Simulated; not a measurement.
# HI3OZr: one molecule under many settings

How do the results and run time of HI3OZr respond when the settings are drawn wide?

Program: an electronic-structure code, Gaussian basis. Level of theory: the settings change from run to run. These are calculated values, not measurements.

1 further run of the same task is left out (for a known fault of the program). Runs told in other sessions of the task aren't counted.

**1. The geometry**

An earlier PBE0-D4 in a triple-zeta def2 set relaxation fixed the geometry. Zr, I take a core potential in def2 sets; no spin-orbit term is included.

SMILES `[OH][Zr]([I])([I])[I]`, 6 atoms, charge 0, spin multiplicity 1.

Atoms are counted from 1 here; the program's logs count them from 0.

Bond lengths: O1–Zr2 1.871 Å, O1–H6 0.955 Å, Zr2–I3 2.700 Å, Zr2–I4 2.700 Å, Zr2–I5 2.700 Å. Angles: Zr2–O1–H6 179.7°, O1–Zr2–I3 109.1°, O1–Zr2–I4 109.1°, O1–Zr2–I5 109.1°, I3–Zr2–I4 109.9°, I3–Zr2–I5 109.9°, I4–Zr2–I5 109.9°.

**2. rPW86-PBE/x2c-TZVPPall**

This run has multiplicity 3, atoms shaken by 0.15 Å, high accuracy.

Input file in.yaml:

```yaml
crystal:
  periodic: [false, false, false]
  atoms:
    - {symbol: O, position_ang: [-0.485848, -0.003944, 1.611343]}
    - {symbol: Zr, position_ang: [0.119490, 0.168194, -0.382427]}
    - {symbol: I, position_ang: [2.354950, -1.716496, -0.744613]}
    - {symbol: I, position_ang: [-2.439549, -1.043283, -1.461168]}
    - {symbol: I, position_ang: [0.807234, 2.221442, -1.396550]}
    - {symbol: H, position_ang: [-0.467394, 0.077972, 2.561469]}
basis:
  gaussian: {orbitals: x2c-TZVPPall}
magnetization: {spin_polarized: true, initial_magnetization: 2}
hamiltonian: {xc: {name: rPW86-PBE}}
accuracy: high
output: {forces: true}
```

Started as:

```console
$ dft run in.yaml --threads 4 --pin off --events-out ev --progress --plain --max-ram 11315MiB
```

The log of the run, cut to the lines that bear on the results:

```text
Functional definition: rPW86-PBE
  name "rPW86-PBE"
  cite "Murray, Lee & Langreth, J. Chem. Theory Comput. 5, 2754 (2009) doi:10.1021/ct900365q"
  cite "Perdew, Burke & Ernzerhof, Phys. Rev. Lett. 77, 3865 (1996) doi:10.1103/PhysRevLett.77.3865"
  parent pbe
[...]
5024 factors; integrals over basis functions are off by at most 1.1e-8 eV
[...]
mean field -681046.66288918 eV, -25028.0032311690 hartree, gradient 4.6e-8 eV, S^2 2.003554; 10 other end points of the search recorded, 0 dependent functions left out
[...]
reference -681046.66290564 eV, -25028.0032317741 hartree; 105, 103 occupied and 199, 201 virtual orbitals, 5024 factors
Total energy: -681046.66290564 eV, -25028.0032317741 hartree
Relativity: scalar
Atom 0 at    -0.485848    -0.003944     1.611343 Å, force     0.714088     0.161908    -2.566948 eV/Å
Atom 1 at     0.119490     0.168194    -0.382427 Å, force    -2.814583    -5.978957     5.062508 eV/Å
Atom 2 at     2.354950    -1.716496    -0.744613 Å, force    -0.226370     0.018471    -0.110217 eV/Å
Atom 3 at    -2.439549    -1.043283    -1.461168 Å, force     0.438539     0.058766    -0.052099 eV/Å
Atom 4 at     0.807234     2.221442    -1.396550 Å, force     1.847261     5.599533    -2.769409 eV/Å
Atom 5 at    -0.467394     0.077972     2.561469 Å, force     0.041065     0.140279     0.436165 eV/Å
Dipole moment:     0.070559     0.221409     0.106216 e Å
```

It took 2.9 min on 4 threads of Intel Xeon Platinum 8375C at 2.90GHz, shared host; peak memory 3.3 GiB.

Largest force 8.325 eV/Å, dipole 1.23 D, ⟨S²⟩ 2.004.

**3. PBE0/def2-SVP**

Options: a point charge of 0.50 e beside it, high accuracy.

Input file in.yaml:

```yaml
crystal:
  periodic: [false, false, false]
  atoms:
    - {symbol: O, position_ang: [-0.253364, 0.139914, 1.501117]}
    - {symbol: Zr, position_ang: [0.055591, -0.031403, -0.335975]}
    - {symbol: I, position_ang: [2.228276, -1.587051, -0.722948]}
    - {symbol: I, position_ang: [-2.104697, -1.166951, -1.491110]}
    - {symbol: I, position_ang: [0.480434, 2.417692, -1.390436]}
    - {symbol: H, position_ang: [-0.406240, 0.227799, 2.439353]}
basis:
  gaussian: {orbitals: def2-SVP, point_charges: [{charge: 0.50, position_ang: [5.480, 0.197, -0.149]}]}
hamiltonian: {xc: {name: PBE0}}
accuracy: high
```

The command is unchanged.

The log of the run:

```text
Functional definition: PBE0
  name "PBE0"
  cite "Adamo & Barone, J. Chem. Phys. 110, 6158 (1999) doi:10.1063/1.478522"
  cite "Perdew, Burke & Ernzerhof, Phys. Rev. Lett. 77, 3865 (1996) doi:10.1103/PhysRevLett.77.3865"
  parent pbe
  parameter a = 0.25
  parameter kappa = 0.804
  parameter beta = 0.06672455060314922
  exchange = (1 - a)*pbe_x(kappa = kappa, mu = beta*pi^2/3) + a*exact_x
  correlation = pbe_c(beta = beta)
3046 factors; integrals over basis functions are off by at most 1.2e-8 eV
mean field evaluation 1: about -27645.9679 eV, gradient 5.2e1 eV
mean field evaluation 2: about -27605.7570 eV, gradient 1.5e2 eV
mean field evaluation 4: about -27650.0749 eV, gradient 1.5e1 eV
mean field evaluation 8: about -27650.9137 eV, gradient 7.0e-1 eV
mean field evaluation 16: about -27650.9153 eV, gradient 2.6e-4 eV
mean field -27650.91529963 eV, -1016.1523947978 hartree, gradient 9.5e-8 eV, S^2 0.000000; 0 other end points of the search recorded, 0 dependent functions left out
reference -27650.91530377 eV, -1016.1523949498 hartree; 48, 48 occupied and 80, 80 virtual orbitals, 3046 factors
Total energy: -27650.91530377 eV, -1016.1523949498 hartree
```

It took 5.5 s on 4 threads of Intel Xeon Platinum 8375C at 2.90GHz, shared host; peak memory 0.84 GiB.

**4. r2SCAN0/def2-SVP**

This run has unrestricted orbitals, D4 dispersion.

in.yaml: that of step 3 with these lines changed.

```diff
@@ -10,4 +10,5 @@
 basis:
-  gaussian: {orbitals: def2-SVP, point_charges: [{charge: 0.50, position_ang: [5.480, 0.197, -0.149]}]}
-hamiltonian: {xc: {name: PBE0}}
-accuracy: high
+  gaussian: {orbitals: def2-SVP}
+magnetization: {spin_polarized: true, initial_magnetization: 0}
+hamiltonian: {xc: {name: r2SCAN0}, dispersion: d4}
+output: {forces: true}
```

Same command.

The log of the run, cut to the lines that bear on the results:

```text
Functional definition: r2SCAN0
  name "r2SCAN0"
  cite "Bursch, Neugebauer, Ehlert & Grimme, J. Chem. Phys. 156, 134105 (2022) doi:10.1063/5.0086040"
  cite "Furness, Kaplan, Ning, Perdew & Sun, J. Phys. Chem. Lett. 11, 8208 (2020) doi:10.1021/acs.jpclett.0c02405"
  cite "Furness, Kaplan, Ning, Perdew & Sun, J. Phys. Chem. Lett. 11, 9248 (2020) doi:10.1021/acs.jpclett.0c03077"
  parent r2scan
[...]
1513 factors; integrals over basis functions are off by at most 9.3e-4 eV
[...]
mean field -27658.01647665 eV, -1016.4133582399 hartree, gradient 2.5e-5 eV, S^2 0.000000; 0 other end points of the search recorded, 0 dependent functions left out
[...]
reference -27658.01649819 eV, -1016.4133590314 hartree; 48, 48 occupied and 80, 80 virtual orbitals, 1513 factors
Total energy: -27658.10502489 eV, -1016.4166123278 hartree
Atom 0 at    -0.253364     0.139914     1.501117 Å, force     0.008490    -0.003020    -0.035000 eV/Å
Atom 1 at     0.055591    -0.031403    -0.335975 Å, force    -0.000379    -0.000518    -0.003805 eV/Å
Atom 2 at     2.228276    -1.587051    -0.722948 Å, force     0.019017    -0.013912     0.007016 eV/Å
Atom 3 at    -2.104697    -1.166951    -1.491110 Å, force    -0.022392    -0.009778    -0.000329 eV/Å
Atom 4 at     0.480434     2.417692    -1.390436 Å, force     0.002209     0.024418     0.000636 eV/Å
Atom 5 at    -0.406240     0.227799     2.439353 Å, force    -0.006945     0.002810     0.031481 eV/Å
Dipole moment:    -0.098354     0.055745     0.596105 e Å
```

Run time: 6.5 s. Hardware: 4 threads of Intel Xeon Platinum 8375C at 2.90GHz, shared host; peak memory 0.84 GiB.

Largest force 0.036 eV/Å, dipole 2.91 D, ⟨S²⟩ 0.000.

**5. PBE0/def2-TZVPD**

This run has unrestricted orbitals, D3(BJ) dispersion, high accuracy.

in.yaml: that of step 4 with these lines changed.

```diff
@@ -10,5 +10,5 @@
 basis:
-  gaussian: {orbitals: def2-SVP}
+  gaussian: {orbitals: def2-TZVPD}
 magnetization: {spin_polarized: true, initial_magnetization: 0}
-hamiltonian: {xc: {name: r2SCAN0}, dispersion: d4}
-output: {forces: true}
+hamiltonian: {xc: {name: PBE0}, dispersion: d3bj}
+accuracy: high
```

The command is unchanged.

The log of the run:

```text
Functional definition: PBE0
  name "PBE0"
  cite "Adamo & Barone, J. Chem. Phys. 110, 6158 (1999) doi:10.1063/1.478522"
  cite "Perdew, Burke & Ernzerhof, Phys. Rev. Lett. 77, 3865 (1996) doi:10.1103/PhysRevLett.77.3865"
  parent pbe
  parameter a = 0.25
  parameter kappa = 0.804
  parameter beta = 0.06672455060314922
  exchange = (1 - a)*pbe_x(kappa = kappa, mu = beta*pi^2/3) + a*exact_x
  correlation = pbe_c(beta = beta)
4571 factors; integrals over basis functions are off by at most 4.7e-8 eV
mean field evaluation 1: about -27648.3450 eV, gradient 4.2e1 eV
mean field evaluation 2: about -27604.7476 eV, gradient 1.1e2 eV
mean field evaluation 4: about -27653.0731 eV, gradient 1.5e1 eV
mean field evaluation 8: about -27654.2965 eV, gradient 8.6e-1 eV
mean field evaluation 16: about -27654.2993 eV, gradient 2.2e-4 eV
mean field -27654.29933730 eV, -1016.2767558884 hartree, gradient 4.1e-8 eV, S^2 0.000000; 0 other end points of the search recorded, 0 dependent functions left out
reference -27654.29934306 eV, -1016.2767561003 hartree; 48, 48 occupied and 218, 218 virtual orbitals, 4571 factors
Total energy: -27654.57273027 eV, -1016.2868028948 hartree
```

It took 24 s on 4 threads of Intel Xeon Platinum 8375C at 2.90GHz, shared host; peak memory 2.9 GiB.

⟨S²⟩ 0.000.

**6. CAM-B3LYP/def2-mTZVPP**

This run has D3(BJ) dispersion.

in.yaml: that of step 5 with these lines changed.

```diff
@@ -10,5 +10,4 @@
 basis:
-  gaussian: {orbitals: def2-TZVPD}
-magnetization: {spin_polarized: true, initial_magnetization: 0}
-hamiltonian: {xc: {name: PBE0}, dispersion: d3bj}
-accuracy: high
+  gaussian: {orbitals: def2-mTZVPP}
+hamiltonian: {xc: {name: CAM-B3LYP}, dispersion: d3bj}
+output: {forces: true}
```

Launched as before.

The log of the run, cut to the lines that bear on the results:

```text
Functional definition: CAM-B3LYP
  name "CAM-B3LYP"
  cite "Yanai, Tew & Handy, Chem. Phys. Lett. 393, 51 (2004) doi:10.1016/j.cplett.2004.06.011"
  cite "Iikura, Tsuneda, Yanai & Hirao, J. Chem. Phys. 115, 3540 (2001) doi:10.1063/1.1383587"
  cite "Becke, Phys. Rev. A 38, 3098 (1988) doi:10.1103/PhysRevA.38.3098"
  cite "Lee, Yang & Parr, Phys. Rev. B 37, 785 (1988) doi:10.1103/PhysRevB.37.785"
  cite "Vosko, Wilk & Nusair, Can. J. Phys. 58, 1200 (1980) doi:10.1139/p80-159"
[...]
  # Exact exchange under (alpha + beta erf(omega r))/r, Becke's under what is left of 1/r.
[...]
1657 factors; integrals over basis functions are off by at most 6.6e-4 eV
476 factors; integrals over basis functions are off by at most 1.6e-5 eV
[...]
mean field -27645.99563762 eV, -1015.9716005537 hartree, gradient 5.8e-5 eV, S^2 0.000000; 0 other end points of the search recorded, 0 dependent functions left out
[...]
reference -27645.99577218 eV, -1015.9716054987 hartree; 48, 48 occupied and 122, 122 virtual orbitals, 1657 factors
Total energy: -27646.33538702 eV, -1015.9840861139 hartree
Atom 0 at    -0.253364     0.139914     1.501117 Å, force    -0.061351     0.033073     0.355995 eV/Å
Atom 1 at     0.055591    -0.031403    -0.335975 Å, force     0.045256    -0.024923    -0.267490 eV/Å
Atom 2 at     2.228276    -1.587051    -0.722948 Å, force     0.191935    -0.137636    -0.027680 eV/Å
Atom 3 at    -2.104697    -1.166951    -1.491110 Å, force    -0.193062    -0.100242    -0.095907 eV/Å
Atom 4 at     0.480434     2.417692    -1.390436 Å, force     0.036584     0.218251    -0.087000 eV/Å
Atom 5 at    -0.406240     0.227799     2.439353 Å, force    -0.019363     0.011478     0.122082 eV/Å
Dipole moment:    -0.092339     0.052338     0.559713 e Å
```

Run time: 4.2 s. Hardware: 4 threads of Intel Xeon Platinum 8375C at 2.90GHz, shared host; peak memory 0.69 GiB.

Largest force 0.363 eV/Å, dipole 2.74 D.

**7. B2PLYP/def2-TZVPD**

Options: a point charge of -1.00 e beside it.

in.yaml: that of step 6 with these lines changed.

```diff
@@ -10,4 +10,4 @@
 basis:
-  gaussian: {orbitals: def2-mTZVPP}
-hamiltonian: {xc: {name: CAM-B3LYP}, dispersion: d3bj}
+  gaussian: {orbitals: def2-TZVPD, point_charges: [{charge: -1.00, position_ang: [6.740, -0.757, 0.237]}]}
+hamiltonian: {xc: {name: B2PLYP}}
 output: {forces: true}
```

The command is unchanged.

The log of the run, cut to the lines that bear on the results:

```text
Functional definition: B2PLYP
  name "B2PLYP"
  cite "Grimme, J. Chem. Phys. 124, 034108 (2006) doi:10.1063/1.2148954"
  cite "Becke, Phys. Rev. A 38, 3098 (1988) doi:10.1103/PhysRevA.38.3098"
  cite "Lee, Yang & Parr, Phys. Rev. B 37, 785 (1988) doi:10.1103/PhysRevB.37.785"
[...]
2284 factors; integrals over basis functions are off by at most 1.2e-3 eV
[...]
mean field -27620.76523015 eV, -1015.0444001810 hartree, gradient 5.0e-6 eV, S^2 0.000000; 0 other end points of the search recorded, 0 dependent functions left out
13 core orbitals not correlated: weight in the atoms' cores, before any rotation towards them, 1.000 or more for the frozen orbitals, at most 0.000 for the correlated occupied ones
reference -27620.76541596 eV, -1015.0444070094 hartree; 35, 35 occupied and 218, 218 virtual orbitals, 2284 factors
second order -65.53754394 eV of doubles, -0.00000000 eV of singles
[...]
Total energy: -27638.46055283 eV, -1015.6946912950 hartree
Atom 0 at    -0.253364     0.139914     1.501117 Å, force    -0.207020     0.065897     0.496060 eV/Å
Atom 1 at     0.055591    -0.031403    -0.335975 Å, force     0.705104    -0.300923    -0.450078 eV/Å
Atom 2 at     2.228276    -1.587051    -0.722948 Å, force    -0.102715     0.151321     0.051575 eV/Å
Atom 3 at    -2.104697    -1.166951    -1.491110 Å, force    -0.368882    -0.167752    -0.163268 eV/Å
Atom 4 at     0.480434     2.417692    -1.390436 Å, force     0.013342     0.268997    -0.111244 eV/Å
Atom 5 at    -0.406240     0.227799     2.439353 Å, force     0.041763     0.003070     0.182817 eV/Å
Dipole moment:     0.507519    -0.066457     0.627907 e Å
```

It took 25 s on 4 threads of Intel Xeon Platinum 8375C at 2.90GHz, shared host; peak memory 1.3 GiB.

Largest force 0.889 eV/Å, dipole 3.89 D.

**8. PBE-QIDH/x2c-TZVPPall**

in.yaml: that of step 7 with these lines changed.

```diff
@@ -10,4 +10,4 @@
 basis:
-  gaussian: {orbitals: def2-TZVPD, point_charges: [{charge: -1.00, position_ang: [6.740, -0.757, 0.237]}]}
-hamiltonian: {xc: {name: B2PLYP}}
+  gaussian: {orbitals: x2c-TZVPPall}
+hamiltonian: {xc: {name: PBE-QIDH}}
 output: {forces: true}
```

The command is unchanged.

The log of the run, cut to the lines that bear on the results:

```text
Functional definition: PBE-QIDH
  name "PBE-QIDH"
  cite "Brémond, Sancho-García, Pérez-Jiménez & Adamo, J. Chem. Phys. 141, 031101 (2014) doi:10.1063/1.4890314"
  cite "Perdew, Burke & Ernzerhof, Phys. Rev. Lett. 77, 3865 (1996) doi:10.1103/PhysRevLett.77.3865"
[...]
2664 factors; integrals over basis functions are off by at most 1.2e-3 eV
[...]
mean field -680762.38140739 eV, -25017.5560794063 hartree, gradient 3.5e-6 eV, S^2 0.000000; 0 other end points of the search recorded, 0 dependent functions left out
69 core orbitals not correlated: weight in the atoms' cores, before any rotation towards them, 1.000 or more for the frozen orbitals, at most 0.000 for the correlated occupied ones
reference -680762.38142515 eV, -25017.5560800588 hartree; 35, 35 occupied and 200, 200 virtual orbitals, 2664 factors
second order -63.85544042 eV of doubles, -0.00000000 eV of singles
[...]
Total energy: -680783.66657195 eV, -25018.3382947763 hartree
Relativity: scalar
Atom 0 at    -0.253364     0.139914     1.501117 Å, force     0.007440    -0.002515    -0.029139 eV/Å
Atom 1 at     0.055591    -0.031403    -0.335975 Å, force    -0.023356     0.012731     0.136828 eV/Å
Atom 2 at     2.228276    -1.587051    -0.722948 Å, force    -0.121846     0.087269     0.020399 eV/Å
Atom 3 at    -2.104697    -1.166951    -1.491110 Å, force     0.121576     0.063667     0.063540 eV/Å
Atom 4 at     0.480434     2.417692    -1.390436 Å, force    -0.023654    -0.137716     0.057895 eV/Å
Atom 5 at    -0.406240     0.227799     2.439353 Å, force     0.039839    -0.023437    -0.249523 eV/Å
Dipole moment:    -0.089974     0.051043     0.545801 e Å
```

Run time: 48 s. Hardware: 4 threads of Intel Xeon Platinum 8375C at 2.90GHz, shared host; peak memory 2.4 GiB.

Largest force 0.254 eV/Å, dipole 2.67 D.

**9. MP2/def2-TZVPP**

Set apart from the defaults: charge -1, multiplicity 2, atoms shaken by 0.08 Å, finite nuclei, high accuracy.

Input file in.yaml:

```yaml
crystal:
  periodic: [false, false, false]
  atoms:
    - {symbol: O, position_ang: [-0.303188, 0.190448, 1.450685]}
    - {symbol: Zr, position_ang: [-0.062074, -0.083235, -0.198716]}
    - {symbol: I, position_ang: [2.266601, -1.607655, -0.888151]}
    - {symbol: I, position_ang: [-2.052425, -1.157067, -1.444856]}
    - {symbol: I, position_ang: [0.512885, 2.403459, -1.460910]}
    - {symbol: H, position_ang: [-0.419963, 0.296679, 2.337109]}
basis:
  gaussian: {orbitals: def2-TZVPP, nuclear_model: gaussian}
total_charge: -1
magnetization: {spin_polarized: true, initial_magnetization: 1}
hamiltonian: {xc: {name: HF}}
correlation: {method: mp2}
accuracy: high
output: {forces: true}
```

The command is unchanged.

The log of the run, cut to the lines that bear on the results:

```text
Functional definition: HF
  name "HF"
  cite "Fock, Z. Phys. 61, 126 (1930) doi:10.1007/BF01340294"
  parent pbe
[...]
4415 factors; integrals over basis functions are off by at most 4.7e-8 eV
[...]
mean field -27546.05084540 eV, -1012.2986971848 hartree, gradient 3.2e-8 eV, S^2 0.757577; 8 other end points of the search recorded, 0 dependent functions left out
13 core orbitals not correlated: weight in the atoms' cores, before any rotation towards them, 1.000 or more for the frozen orbitals, at most 0.000 for the correlated occupied ones
reference -27546.05084540 eV, -1012.2986971848 hartree; 36, 35 occupied and 202, 203 virtual orbitals, 4415 factors
second order -56.38729546 eV of doubles, -0.00000000 eV of singles
[...]
Total energy: -27602.43814086 eV, -1014.3708920722 hartree
Atom 0 at    -0.303188     0.190448     1.450685 Å, force    -1.009423     1.101492     6.293119 eV/Å
Atom 1 at    -0.062074    -0.083235    -0.198716 Å, force     3.359313    -0.762543    -9.313017 eV/Å
Atom 2 at     2.266601    -1.607655    -0.888151 Å, force    -0.029403     0.162008     0.138211 eV/Å
Atom 3 at    -2.052425    -1.157067    -1.444856 Å, force    -1.943969    -0.998566    -0.975058 eV/Å
Atom 4 at     0.512885     2.403459    -1.460910 Å, force     0.086725    -0.027192     0.137973 eV/Å
Atom 5 at    -0.419963     0.296679     2.337109 Å, force    -0.463244     0.524801     3.718772 eV/Å
Dipole moment:    -0.562462    -0.151395     0.825061 e Å
```

It took 1.9 min on 4 threads of Intel Xeon Platinum 8375C at 2.90GHz, shared host; peak memory 2.9 GiB.

Largest force 9.930 eV/Å, ⟨S²⟩ 0.758.

**10. All runs side by side**

| level | charge | multiplicity | geometry | functions | energy (eV) | time |
| --- | --- | --- | --- | --- | --- | --- |
| rPW86-PBE/x2c-TZVPPall | 0 | 3 | shaken | 304 | -681046.663 | 2.9 min |
| PBE0/def2-SVP | 0 | 1 | relaxed, point charge | 128 | -27650.915 | 5.5 s |
| r2SCAN0/def2-SVP | 0 | 1 | relaxed | 128 | -27658.105 | 6.5 s |
| PBE0/def2-TZVPD | 0 | 1 | relaxed | 266 | -27654.573 | 24 s |
| CAM-B3LYP/def2-mTZVPP | 0 | 1 | relaxed | 170 | -27646.335 | 4.2 s |
| B2PLYP/def2-TZVPD | 0 | 1 | relaxed, point charge | 266 | -27638.461 | 25 s |
| PBE-QIDH/x2c-TZVPPall | 0 | 1 | relaxed | 304 | -680783.667 | 48 s |
| MP2/def2-TZVPP | -1 | 2 | shaken | 251 | -27602.438 | 1.9 min |

**11. Summary of results**

| quantity | value |
| --- | --- |
| runs | 8 |
| quickest | CAM-B3LYP/def2-mTZVPP, 4.2 s |
| slowest | rPW86-PBE/x2c-TZVPPall, 2.9 min |
| spread of total energies, same state and geometry | 653137.3 eV |
| dipole, same state and geometry | 2.67 to 2.91 D |

What this shows: rPW86-PBE/x2c-TZVPPall took 42 times as long as CAM-B3LYP/def2-mTZVPP. The jobs differ in tasks and options as well as level. The totals spread over 653137 eV; they can't be compared across methods or bases. Some of these runs are scalar-relativistic and others not, which shifts the totals of all-electron atoms past neon by several eV an atom and more; core potentials, where a basis has them, take the core out of the total altogether. At the PBE0-D4/def2-TZVP geometry and in the same state, the sound runs without point charges leave forces up to 0.36 eV/Å (CAM-B3LYP/def2-mTZVPP). At that geometry and state the dipole changes by 9 % between the lowest and highest value.
